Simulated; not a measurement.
# ZrBrN (001): surface energy and levels

This session takes ZrBrN and sets out to find the bulk's equilibrium cell, then cut the (001) surface, relax it and get its surface energy and levels.

Method: DFT PBE+D3(BJ), scalar-relativistic, plane waves, PAW.

### 1 Starting point

It takes space group Pmmn (No. 59, orthorhombic). The conventional cell has a = 3.581 Å, b = 4.116 Å, c = 8.701 Å, α = 90.00°, β = 90.00°, γ = 90.00°. Zr (site symmetry mm2) has 4 N at 2.12 Å and 2 Br at 2.85 Å as nearest neighbours. Around Br (site symmetry mm2) lie 2 Zr at 2.85 Å. Around N (site symmetry mm2) lie 4 Zr at 2.12 Å.

As a file:

```xyz
6
Lattice="3.5810 0.0000 0.0000 0.0000 4.1160 0.0000 0.0000 0.0000 8.7010" Properties=species:S:1:pos:R:3 pbc="T T T"
Zr    0.0000    2.0580    0.8266
Zr    1.7905    0.0000    7.8744
Br    1.7905    2.0580    3.0454
Br    0.0000    0.0000    5.6557
N     1.7905    2.0580    8.3965
N     0.0000    0.0000    0.3045
```

Source of the structure: the Crystallography Open Database.

### 2 A first look at the start

The input, input.yaml:

```yaml
crystal:
  lattice:
    - [3.581, 0.0, 0.0]
    - [0.0, 4.116, 0.0]
    - [0.0, 0.0, 8.701]
  atoms:
    - { symbol: Zr, position: [0.0, 0.5, 0.095] }
    - { symbol: Zr, position: [0.5, 0.0, 0.905] }
    - { symbol: Br, position: [0.5, 0.5, 0.35] }
    - { symbol: Br, position: [0.0, 0.0, 0.65] }
    - { symbol: "N", position: [0.5, 0.5, 0.965] }
    - { symbol: "N", position: [0.0, 0.0, 0.035] }
basis:
  ecutwfc: 420
kpoints:
  mp_grid: { grid: [6, 4, 2] }
hamiltonian:
  xc: pbe
  dispersion: d3bj
scf:
  occupations: { method: gaussian, width: 0.1 }
output:
  forces: true
  stress: true
  eigenvalues: true
```

The log of the run, shortened:

```text
[...]
SCF converged after 7 iterations
Free energy (F): -14713.295758 eV
[...]
E sigma→0 (E₀):  -14713.295758 eV
Fermi energy:    7.002993 eV
[...]
--- Forces (eV/Å), atoms counted from 1 ---
  atom   1  Zr     0.00000000     0.00000000     1.90831361
  atom   2  Zr     0.00000000     0.00000000    -1.90831361
  atom   3  Br     0.00000000     0.00000000    -0.96422295
  atom   4  Br     0.00000000     0.00000000     0.96422295
  atom   5  N      0.00000000     0.00000000     0.01818027
  atom   6  N      0.00000000     0.00000000    -0.01818027
[...]
--- Stress (GPa, compression-positive) ---
        1.237787       0.000000       0.000000
        0.000000       3.709673       0.000000
        0.000000       0.000000      -2.870508
  P = ⅓ Tr σ = 0.6923 GPa (6.923 kbar)
--- Band table (eV; the first three rows and the last of 24) ---
[...]
```

Wall time 7.8 s (1 thread of an Arm CPU, shared host); peak memory 0.38 GiB.

Read-out: pressure 0.7 GPa, largest force 1.91 eV/Å, gap on this mesh 1.61 eV. Stress or forces are large, so a loose relaxation on a coarse mesh comes first.

### 3 Rough relaxation on the coarse mesh

Edit input.yaml of step 2 so:

```diff
@@ -15,3 +15,3 @@
 kpoints:
-  mp_grid: { grid: [6, 4, 2] }
+  mp_grid: { grid: [6, 6, 4] }
 hamiltonian:
@@ -25 +25,6 @@
   eigenvalues: true
+relax:
+  adjacent_minimum: "off"
+  f_tol: 0.05
+  max_steps: 80
+  cell: { stress_tol: 0.5 }
```

The log of the run:

```text
Warning: RAYON_NUM_THREADS=1 ignored (pool sized by the plan → 1); use --threads N
Engine: dft, aarch64-unknown-linux-gnu
Pseudopotentials: kind: paw
Pseudopotential: Zr, paw, valence charge 12, recommended cutoff 420 eV (normal), Zr.paw
Pseudopotential: Br, paw, valence charge 7, recommended cutoff 420 eV (normal), Br.paw
Pseudopotential: N, paw, valence charge 5, recommended cutoff 420 eV (normal), N.paw
Functional definition: PBE
  parameter kappa = 0.804
  parameter beta = 0.06672455060314922
  exchange = pbe_x(kappa = kappa, mu = beta*pi^2/3)
  correlation = pbe_c(beta = beta)
Crystal: 6 atoms, lattice volume = 128.247 Å³
Basis set: ecut = 420 eV, 2451 PW (Γ), exchange–correlation on 48×60×120 points (8 copies of the dense FFT grid, shifted against one another)
Bands: 30, of which v1, the nominal top of the filled ones, is band 24 counted from 1 (23 counted from 0)
Symmetry: 8 space group operations
Space group: Pmmn (ITA 59), of the structure as read, at distance tolerance 5.0e-5 Å
k-points: 48 of 144
Non-local potential: Zr, projectors of the file, l = 0: 3, l = 1: 2, l = 2: 2, l = 3: 2
Non-local potential: Br, projectors of the file, l = 0: 2, l = 1: 2, l = 2: 2
Non-local potential: N, projectors of the file, l = 0: 2, l = 1: 2, l = 2: 1
PAW form: soft (Blöchl's): semilocal exchange-correlation on the pseudo side does not see the compensation charge
PAW one-centre angular grid: Zr, 590 points (default); XC on 64 Gauss nodes
PAW one-centre angular grid: Br, 110 points (default); XC on 64 Gauss nodes
PAW one-centre angular grid: N, 110 points (default); XC on 64 Gauss nodes
Initial density: superposition of atomic densities (neutral atoms: chi_scale 0, normalization atom), corrected by the library's trained network
Initial wavefunctions: pseudopotential atomic-orbital guess
Functional: x = pbe(κ = 0.804, μ = 0.2195149727645171), c = pbe(β = 0.06672455060314922)
SCF iter   1: F=—  HF=-14713.298841 eV  |F-HF|=—  |Δ(HF+E_count)|=         —  Δρ=2.10e-3  dr2=5.04e-3  ethr=1.77e-3  ⟨swp⟩=6.3  Hψ=6700  notcnv=0
preconditioner: auto → Resta (q_TF=auto, 2.316 Å⁻¹)  ε∞=5.5  [insulator: Δε(μ)=1.616 eV  Ē_g=8.790 eV  σ=0.100 eV  W_gap=1.00  n_scr=26 (ndim 8)  ℏωp=18.5 eV  f_vac=0.053  D(μ)=0.00/eV (n_scr^D=0)  ε∞_Penn≈5.5]
SCF iter   2: F=—  HF=-14713.299784 eV  |F-HF|=—  |Δ(HF+E_count)|=   9.43e-4  Δρ=1.10e-3  dr2=6.66e-4  ethr=1.05e-5  ⟨swp⟩=2.1  Hψ=3019  notcnv=0  defer=1
SCF iter   3: F=—  HF=-14713.300664 eV  |F-HF|=—  |Δ(HF+E_count)|=   8.80e-4  Δρ=3.59e-4  dr2=1.07e-4  ethr=1.39e-6  ⟨swp⟩=2.4  Hψ=2264  notcnv=0  defer=1
SCF iter   4: F=—  HF=-14713.300801 eV  |F-HF|=—  |Δ(HF+E_count)|=   1.38e-4  Δρ=1.47e-4  dr2=2.62e-5  ethr=2.23e-7  ⟨swp⟩=2.5  Hψ=2446  notcnv=0  defer=1
SCF iter   5: F=—  HF=-14713.300798 eV  |F-HF|=—  |Δ(HF+E_count)|=   3.71e-6  Δρ=3.85e-5  dr2=2.22e-6  ethr=5.45e-8  ⟨swp⟩=2.0  Hψ=1993  notcnv=0  defer=1
SCF iter   6: F=—  HF=-14713.300800 eV  |F-HF|=—  |Δ(HF+E_count)|=   2.21e-6  Δρ=8.20e-6  dr2=1.30e-7  ethr=4.62e-9  ⟨swp⟩=2.1  Hψ=2063  notcnv=0  defer=1
SCF iter   7: F=-14713.300800 eV  HF=-14713.300800 eV  |F-HF|=9.27e-9  |Δ(HF+E_count)|=   1.37e-7  Δρ=1.80e-6  dr2=6.17e-9  ethr=2.08e-10  ⟨swp⟩=9.7  Hψ=6437  notcnv=0
SCF 1 converged in 7 iterations: F = -14713.300800 eV  dr2 = 6.17e-9
relax step   1: F+E_penalty+E_count = -14713.30079990 eV  Δ(F+E_penalty+E_count) = +0.000e0 eV  max|allowed force component| = 1.946e0 eV/Å  Δτ_max = 0.0000 Å  P = +0.659 GPa  Ω = 128.247 Å³  (7 SCF iters, dr2 threshold 1.00e-7 eV, accepted)
Crystal: 6 atoms, lattice volume = 130.926 Å³
Basis set: ecut = 420 eV, 2513 PW (Γ), exchange–correlation on 48×60×120 points (8 copies of the dense FFT grid, shifted against one another)
Initial density: handed on by an earlier stage of this run
Initial wavefunctions: those handed on with the density
iter 1 solved again at ethr=3.02e-4 eV; its pass at ethr=3.10e-3 eV (dr2=1.45e-1 eV) is discarded
SCF iter   1: F=—  HF=-14713.361878 eV  |F-HF|=—  |Δ(HF+E_count)|=         —  Δρ=1.06e-2  dr2=1.48e-1  ethr=3.02e-4  ⟨swp⟩=1.2  Hψ=8114  notcnv=0
preconditioner: auto → Resta (q_TF=auto, 2.308 Å⁻¹)  ε∞=5.2  [insulator: Δε(μ)=1.726 eV  Ē_g=8.925 eV  σ=0.100 eV  W_gap=1.00  n_scr=26 (ndim 8)  ℏωp=18.4 eV  f_vac=0.099  D(μ)=0.00/eV (n_scr^D=0)  ε∞_Penn≈5.2]
SCF iter   2: F=—  HF=-14713.333638 eV  |F-HF|=—  |Δ(HF+E_count)|=   2.82e-2  Δρ=4.83e-3  dr2=2.50e-2  ethr=3.02e-4  ⟨swp⟩=2.0  Hψ=2399  notcnv=0
SCF iter   3: F=—  HF=-14713.329641 eV  |F-HF|=—  |Δ(HF+E_count)|=   4.00e-3  Δρ=2.45e-3  dr2=8.02e-3  ethr=5.20e-5  ⟨swp⟩=2.0  Hψ=2120  notcnv=0
SCF iter   4: F=—  HF=-14713.328654 eV  |F-HF|=—  |Δ(HF+E_count)|=   9.87e-4  Δρ=4.82e-4  dr2=5.29e-4  ethr=1.67e-5  ⟨swp⟩=2.0  Hψ=2176  notcnv=0
SCF iter   5: F=—  HF=-14713.328853 eV  |F-HF|=—  |Δ(HF+E_count)|=   1.99e-4  Δρ=1.39e-4  dr2=4.11e-5  ethr=1.10e-6  ⟨swp⟩=2.0  Hψ=2003  notcnv=0
SCF iter   6: F=—  HF=-14713.328895 eV  |F-HF|=—  |Δ(HF+E_count)|=   4.18e-5  Δρ=3.68e-5  dr2=2.55e-6  ethr=8.56e-8  ⟨swp⟩=2.1  Hψ=2184  notcnv=0
SCF iter   7: F=-14713.328899 eV  HF=-14713.328898 eV  |F-HF|=2.84e-7  |Δ(HF+E_count)|=   3.17e-6  Δρ=9.19e-6  dr2=1.61e-7  ethr=1.25e-9  ⟨swp⟩=8.5  Hψ=7322  notcnv=0
SCF 2 converged in 7 iterations: F = -14713.328899 eV  dr2 = 1.61e-7
relax step   2: F+E_penalty+E_count = -14713.32889857 eV  Δ(F+E_penalty+E_count) = -2.810e-2 eV  max|allowed force component| = 1.538e0 eV/Å  Δτ_max = 0.1927 Å  P = +0.799 GPa  Ω = 130.926 Å³  energy of the carried Pulay correction = -2.587e-3 eV  (7 SCF iters, dr2 threshold 6.00e-7 eV, accepted)
Crystal: 6 atoms, lattice volume = 127.536 Å³
Basis set: ecut = 420 eV, 2445 PW (Γ), exchange–correlation on 48×60×120 points (8 copies of the dense FFT grid, shifted against one another)
iter 1 solved again at ethr=2.04e-4 eV; its pass at ethr=3.10e-3 eV (dr2=9.79e-2 eV) is discarded
SCF iter   1: F=—  HF=-14713.507776 eV  |F-HF|=—  |Δ(HF+E_count)|=         —  Δρ=5.86e-3  dr2=9.85e-2  ethr=2.04e-4  ⟨swp⟩=1.6  Hψ=8026  notcnv=0
preconditioner: auto → Resta (q_TF=auto, 2.318 Å⁻¹)  ε∞=5.4  [insulator: Δε(μ)=1.879 eV  Ē_g=8.847 eV  σ=0.100 eV  W_gap=1.00  n_scr=26 (ndim 8)  ℏωp=18.6 eV  f_vac=0.050  D(μ)=0.00/eV (n_scr^D=0)  ε∞_Penn≈5.4]
SCF iter   2: F=—  HF=-14713.489273 eV  |F-HF|=—  |Δ(HF+E_count)|=   1.85e-2  Δρ=2.84e-3  dr2=1.52e-2  ethr=2.04e-4  ⟨swp⟩=2.0  Hψ=2043  notcnv=0
SCF iter   3: F=—  HF=-14713.486700 eV  |F-HF|=—  |Δ(HF+E_count)|=   2.57e-3  Δρ=1.43e-3  dr2=4.47e-3  ethr=3.17e-5  ⟨swp⟩=2.0  Hψ=2067  notcnv=0
SCF iter   4: F=—  HF=-14713.486041 eV  |F-HF|=—  |Δ(HF+E_count)|=   6.60e-4  Δρ=4.87e-4  dr2=3.79e-4  ethr=9.30e-6  ⟨swp⟩=2.0  Hψ=1990  notcnv=0
SCF iter   5: F=—  HF=-14713.486127 eV  |F-HF|=—  |Δ(HF+E_count)|=   8.63e-5  Δρ=1.30e-4  dr2=2.37e-5  ethr=7.89e-7  ⟨swp⟩=2.0  Hψ=2163  notcnv=0
SCF iter   6: F=—  HF=-14713.486155 eV  |F-HF|=—  |Δ(HF+E_count)|=   2.84e-5  Δρ=2.60e-5  dr2=1.34e-6  ethr=4.94e-8  ⟨swp⟩=2.0  Hψ=2192  notcnv=0
SCF iter   7: F=-14713.486157 eV  HF=-14713.486157 eV  |F-HF|=6.30e-8  |Δ(HF+E_count)|=   1.62e-6  Δρ=5.49e-6  dr2=4.61e-8  ethr=1.25e-9  ⟨swp⟩=7.3  Hψ=6782  notcnv=0
SCF 3 converged in 7 iterations: F = -14713.486157 eV  dr2 = 4.61e-8
relax step   3: F+E_penalty+E_count = -14713.48615701 eV  Δ(F+E_penalty+E_count) = -1.573e-1 eV  max|allowed force component| = 1.373e-1 eV/Å  Δτ_max = 0.1605 Å  P = -0.220 GPa  Ω = 127.536 Å³  energy of the carried Pulay correction = +6.961e-4 eV  (7 SCF iters, dr2 threshold 6.00e-7 eV, accepted)
Crystal: 6 atoms, lattice volume = 128.770 Å³
Basis set: ecut = 420 eV, 2469 PW (Γ), exchange–correlation on 48×60×120 points (8 copies of the dense FFT grid, shifted against one another)
iter 1 solved again at ethr=2.04e-5 eV; its pass at ethr=3.10e-3 eV (dr2=9.78e-3 eV) is discarded
SCF iter   1: F=—  HF=-14713.489735 eV  |F-HF|=—  |Δ(HF+E_count)|=         —  Δρ=1.67e-3  dr2=1.00e-2  ethr=2.04e-5  ⟨swp⟩=2.5  Hψ=7956  notcnv=0
preconditioner: auto → Resta (q_TF=auto, 2.315 Å⁻¹)  ε∞=5.3  [insulator: Δε(μ)=1.785 eV  Ē_g=8.895 eV  σ=0.100 eV  W_gap=1.00  n_scr=26 (ndim 8)  ℏωp=18.5 eV  f_vac=0.065  D(μ)=0.00/eV (n_scr^D=0)  ε∞_Penn≈5.3]
SCF iter   2: F=—  HF=-14713.488002 eV  |F-HF|=—  |Δ(HF+E_count)|=   1.73e-3  Δρ=9.28e-4  dr2=2.04e-3  ethr=2.04e-5  ⟨swp⟩=2.1  Hψ=1734  notcnv=0
SCF iter   3: F=—  HF=-14713.487721 eV  |F-HF|=—  |Δ(HF+E_count)|=   2.80e-4  Δρ=4.38e-4  dr2=3.96e-4  ethr=4.24e-6  ⟨swp⟩=2.0  Hψ=1979  notcnv=0
SCF iter   4: F=—  HF=-14713.487695 eV  |F-HF|=—  |Δ(HF+E_count)|=   2.60e-5  Δρ=1.91e-4  dr2=5.56e-5  ethr=8.26e-7  ⟨swp⟩=2.0  Hψ=2101  notcnv=0
SCF iter   5: F=—  HF=-14713.487703 eV  |F-HF|=—  |Δ(HF+E_count)|=   7.85e-6  Δρ=4.15e-5  dr2=3.37e-6  ethr=1.16e-7  ⟨swp⟩=2.0  Hψ=2099  notcnv=0
SCF iter   6: F=-14713.487708 eV  HF=-14713.487708 eV  |F-HF|=4.48e-7  |Δ(HF+E_count)|=   4.36e-6  Δρ=1.10e-5  dr2=1.88e-7  ethr=1.25e-9  ⟨swp⟩=7.6  Hψ=7155  notcnv=0
SCF 4 converged in 6 iterations: F = -14713.487708 eV  dr2 = 1.88e-7
relax step   4: F+E_penalty+E_count = -14713.48770810 eV  Δ(F+E_penalty+E_count) = -1.551e-3 eV  max|allowed force component| = 8.185e-2 eV/Å  Δτ_max = 0.0405 Å  P = -0.049 GPa  Ω = 128.770 Å³  energy of the carried Pulay correction = -5.090e-4 eV  (6 SCF iters, dr2 threshold 6.00e-7 eV, accepted)
Crystal: 6 atoms, lattice volume = 128.443 Å³
iter 1 solved again at ethr=1.42e-6 eV; its pass at ethr=3.10e-3 eV (dr2=6.82e-4 eV) is discarded
SCF iter   1: F=—  HF=-14713.488714 eV  |F-HF|=—  |Δ(HF+E_count)|=         —  Δρ=4.88e-4  dr2=6.84e-4  ethr=1.42e-6  ⟨swp⟩=2.3  Hψ=7126  notcnv=0
preconditioner: auto → Resta (q_TF=auto, 2.316 Å⁻¹)  ε∞=5.4  [insulator: Δε(μ)=1.805 eV  Ē_g=8.876 eV  σ=0.100 eV  W_gap=1.00  n_scr=26 (ndim 8)  ℏωp=18.5 eV  f_vac=0.062  D(μ)=0.00/eV (n_scr^D=0)  ε∞_Penn≈5.4]
SCF iter   2: F=—  HF=-14713.488589 eV  |F-HF|=—  |Δ(HF+E_count)|=   1.25e-4  Δρ=2.59e-4  dr2=1.35e-4  ethr=1.42e-6  ⟨swp⟩=2.1  Hψ=1736  notcnv=0
SCF iter   3: F=—  HF=-14713.488582 eV  |F-HF|=—  |Δ(HF+E_count)|=   6.55e-6  Δρ=9.59e-5  dr2=2.06e-5  ethr=2.82e-7  ⟨swp⟩=2.0  Hψ=1960  notcnv=0
SCF iter   4: F=—  HF=-14713.488580 eV  |F-HF|=—  |Δ(HF+E_count)|=   2.36e-6  Δρ=5.43e-5  dr2=4.40e-6  ethr=4.30e-8  ⟨swp⟩=2.0  Hψ=2102  notcnv=0
SCF iter   5: F=-14713.488580 eV  HF=-14713.488580 eV  |F-HF|=1.94e-7  |Δ(HF+E_count)|=   2.07e-7  Δρ=1.14e-5  dr2=2.54e-7  ethr=8.72e-10  ⟨swp⟩=4.2  Hψ=6426  notcnv=0
SCF 5 converged in 5 iterations: F = -14713.488580 eV  dr2 = 2.54e-7
relax step   5: F+E_penalty+E_count = -14713.48857984 eV  Δ(F+E_penalty+E_count) = -8.717e-4 eV  max|allowed force component| = 2.733e-2 eV/Å  Δτ_max = 0.0052 Å  P = -0.011 GPa  Ω = 128.443 Å³  energy of the carried Pulay correction = -1.906e-4 eV  (5 SCF iters, dr2 threshold 4.19e-7 eV, accepted)
Basis set: ecut = 420 eV, 2469 PW (Γ), exchange–correlation on 50×60×120 points (8 copies of the dense FFT grid, shifted against one another)
Initial wavefunctions: pseudopotential atomic-orbital guess (no wavefunctions were taken with the density)
iter 1 solved again at ethr=1.26e-7 eV; its pass at ethr=3.10e-3 eV (dr2=6.03e-5 eV) is discarded
SCF iter   1: F=—  HF=-14713.488776 eV  |F-HF|=—  |Δ(HF+E_count)|=         —  Δρ=2.36e-5  dr2=2.97e-7  ethr=1.26e-7  ⟨swp⟩=4.0  Hψ=11858  notcnv=0
preconditioner: auto → Resta (q_TF=auto, 2.316 Å⁻¹)  ε∞=5.4  [insulator: Δε(μ)=1.805 eV  Ē_g=8.882 eV  σ=0.100 eV  W_gap=1.00  n_scr=26 (ndim 8)  ℏωp=18.5 eV  f_vac=0.061  D(μ)=0.00/eV (n_scr^D=0)  ε∞_Penn≈5.4]
SCF iter   2: F=—  HF=-14713.488797 eV  |F-HF|=—  |Δ(HF+E_count)|=   2.09e-5  Δρ=1.32e-5  dr2=1.40e-7  ethr=6.18e-10  ⟨swp⟩=2.6  Hψ=2536  notcnv=0
SCF iter   3: F=—  HF=-14713.488798 eV  |F-HF|=—  |Δ(HF+E_count)|=   5.51e-7  Δρ=4.40e-6  dr2=3.17e-8  ethr=2.93e-10  ⟨swp⟩=2.1  Hψ=2220  notcnv=0
SCF iter   4: F=-14713.488798 eV  HF=-14713.488798 eV  |F-HF|=1.83e-8  |Δ(HF+E_count)|=   2.35e-9  Δρ=2.39e-6  dr2=3.12e-9  ethr=1.25e-11  ⟨swp⟩=4.3  Hψ=6402  notcnv=0
SCF 6 converged in 4 iterations: F = -14713.488798 eV  dr2 = 3.12e-9
relax step   6: F+E_penalty+E_count = -14713.48879757 eV  Δ(F+E_penalty+E_count) = -2.177e-4 eV  max|allowed force component| = 2.728e-2 eV/Å  Δτ_max = 0.0000 Å  P = -0.012 GPa  Ω = 128.443 Å³  stress off target by 1.64e-1 GPa  SCF on the basis re-selected at this cell (its energy is not comparable with the rows above)  (4 SCF iters)
basis re-selected at this cell: Δ(F+E_penalty+E_count) = -2.177e-4 eV, ΔP = -0.001 GPa vs the last step (what re-selecting the basis moved, of the pressure what is left beyond the Pulay correction that the steps carried, after the strain that the cell walked since its last selection, with what the two solves' SCF thresholds leave and, on support functions, any second-order correction that the steps lacked; it is no measure of the basis error at this ecutwfc). The dense FFT grid was sized anew with the basis: this SCF ran on 25×30×60 points, the steps before it on 24×30×60, so part of this shift can come from that change (see relax.cell in the input reference). This SCF's stress stands 1.64e-1 GPa from its target on what of the cell is left free (relax.cell.stress_tol is 5.00e-1 GPa) and its largest allowed force component is 2.73e-2 eV/Å (relax.f_tol is 5.00e-2 eV/Å): within both
SCF converged after 4 iterations
Free energy (F): -14713.488798 eV
Harris-Foulkes:  -14713.488798 eV  (|F-HF|=1.83e-8)
Internal energy: -14713.488798 eV  (E = F + TS)
E sigma→0 (E₀):  -14713.488798 eV
Fermi energy:    7.383923 eV
--- Per-component energies (eV) ---
  E_band       = -364.058667
  E_kinetic    = 1198.330485
  E_local      = -4396.702396  (includes V_loc(G=0)·N_el)
  E_nonlocal   = 386.394462
  E_hartree    = 1706.537188
  E_xc         = -975.695064
  E_vxc        = -745.801676  (∫ρ·V_xc dr)
  E_paw        = -10653.799071  (= ΣΔE_a)
  E_vpaw       = -219.353568  (= ΣTr[D̂ρ^β])
  E_aug_tail   = 0.000242  (compensation charges beyond the density's cutoff)
  E_ewald      = -1976.914628
  E_disp       = -1.640015  (pairwise vdW)
  E_smearing   = -0.000000  (= −TS)
  E_closure    = -0.000000  (closes the sum)
  Σ components = -14713.488798   (vs F -14713.488798, Δ=0.00e0)
--- Forces (eV/Å), atoms counted from 1 ---
  atom   1  Zr     0.00000000     0.00000000     0.01070979
  atom   2  Zr    -0.00000000     0.00000000    -0.01070979
  atom   3  Br     0.00000000     0.00000000     0.00275095
  atom   4  Br    -0.00000000     0.00000000    -0.00275095
  atom   5  N     -0.00000000     0.00000000    -0.02728328
  atom   6  N      0.00000000     0.00000000     0.02728328
  max |Σ_I F_I| component: 0.00e0 eV/Å
--- Stress (GPa, compression-positive) ---
        0.062847       0.000000      -0.000000
        0.000000      -0.163549      -0.000000
       -0.000000      -0.000000       0.064402
  P = ⅓ Tr σ = -0.0121 GPa (-0.121 kbar)
--- Band table (eV; the first three rows and the last of 48) ---
  k-point 0: bands = ["-41.8533", "-41.7569", "-20.1547", "-20.0733", "-19.9255", "-19.8345", "-19.7028", "-19.6658", "-7.9019", "-7.5253", "-6.7470", "-6.4194", "2.1790", "2.7928", "2.9244", "2.9665", "4.2359", "4.2775", "4.8351", "5.0581", "5.0972", "5.2738", "6.0374", "6.4852", "8.2900", "9.7104", "9.8457", "10.8187", "10.8956", "11.2216"]
  k-point 1: bands = ["-41.8533", "-41.7569", "-20.1547", "-20.0733", "-19.9255", "-19.8345", "-19.7028", "-19.6658", "-7.8579", "-7.5932", "-6.7182", "-6.4233", "2.0790", "2.9295", "2.9677", "2.9825", "4.2068", "4.2366", "4.7629", "4.9457", "5.1927", "5.3793", "5.9626", "6.4609", "8.2901", "9.7097", "9.8272", "10.8183", "10.8323", "11.6185"]
  k-point 2: bands = ["-41.8533", "-41.7569", "-20.1546", "-20.0733", "-19.9255", "-19.8345", "-19.7028", "-19.6658", "-7.7630", "-7.7099", "-6.6909", "-6.4279", "2.0067", "2.9349", "2.9689", "3.1644", "4.1617", "4.1995", "4.7134", "4.8310", "5.2672", "5.5167", "5.8520", "6.4349", "8.2902", "9.7033", "9.8257", "10.7772", "10.8180", "11.8661"]
  k-point 47: bands = ["-41.7880", "-41.7880", "-20.3373", "-20.3373", "-19.9323", "-19.9323", "-19.7330", "-19.7330", "-7.2828", "-7.2828", "-5.5753", "-5.5753", "1.9184", "1.9184", "3.0949", "3.0949", "3.9682", "3.9682", "4.0503", "4.0503", "4.9396", "4.9396", "4.9639", "4.9639", "9.6293", "9.6293", "9.7225", "9.7225", "11.2547", "11.2547"]
--- Relaxed structure (5 steps of the walk, 5 accepted, 1 SCFs on fresh bases) ---
  F+E_penalty+E_count = -14713.48879757 eV   max|allowed force component| = 2.728e-2 eV/Å   (the final SCF, on the basis selected at the relaxed cell)
  cell:  # Å, volume = 128.4429 Å³
    - [3.602778065738137, 0.0, 0.0]
    - [0.0, 4.11058826627214, 0.0]
    - [0.0, 0.0, 8.672984980172025]
  atoms:
    - { symbol: Zr, position: [0.0, 0.5, 0.10166175075041527] }
    - { symbol: Zr, position: [0.5, 0.0, 0.8983382492495849] }
    - { symbol: Br, position: [0.5, 0.5, 0.3422439699996028] }
    - { symbol: Br, position: [0.0, 0.0, 0.6577560300003973] }
    - { symbol: N, position: [0.5, 0.5, 0.9672748163368183] }
    - { symbol: N, position: [0.0, 0.0, 0.03272518366318159] }
```

Run time: 82 s. Hardware: 1 thread of an Arm CPU, shared host; peak memory 0.46 GiB.

The steps of the relaxation:

```csv
step,energy from step 1 (eV/cell),largest force component (eV/Å),pressure (GPa),volume (Å³)
1,0.0000,1.9459,0.66,128.25
2,-0.0281,1.5377,0.80,130.93
3,-0.1854,0.1373,-0.22,127.54
4,-0.1869,0.0818,-0.05,128.77
5,-0.1878,0.0273,-0.01,128.44
6,-0.1880,0.0273,-0.01,128.44
```

Step 1 is the start. Step 6 repeats the geometry before it on a plane-wave basis chosen anew for that cell, so its energy need not be comparable with the rows above.

|  | before | after | change |
| --- | --- | --- | --- |
| a (Å) | 3.581 | 3.603 | +0.6 % |
| b (Å) | 4.116 | 4.111 | -0.1 % |
| c (Å) | 8.701 | 8.673 | -0.3 % |
| volume (Å³/atom) | 21.37 | 21.41 | +0.2 % |
| shortest distance (Å) | 2.118 | 2.140 | +1.1 % |
| space group (0.01 Å) | Pmmn | Pmmn | same |

The run keeps the 8 symmetry operations of the start, so it could not have lowered the symmetry.

[end of part 1 of 3]
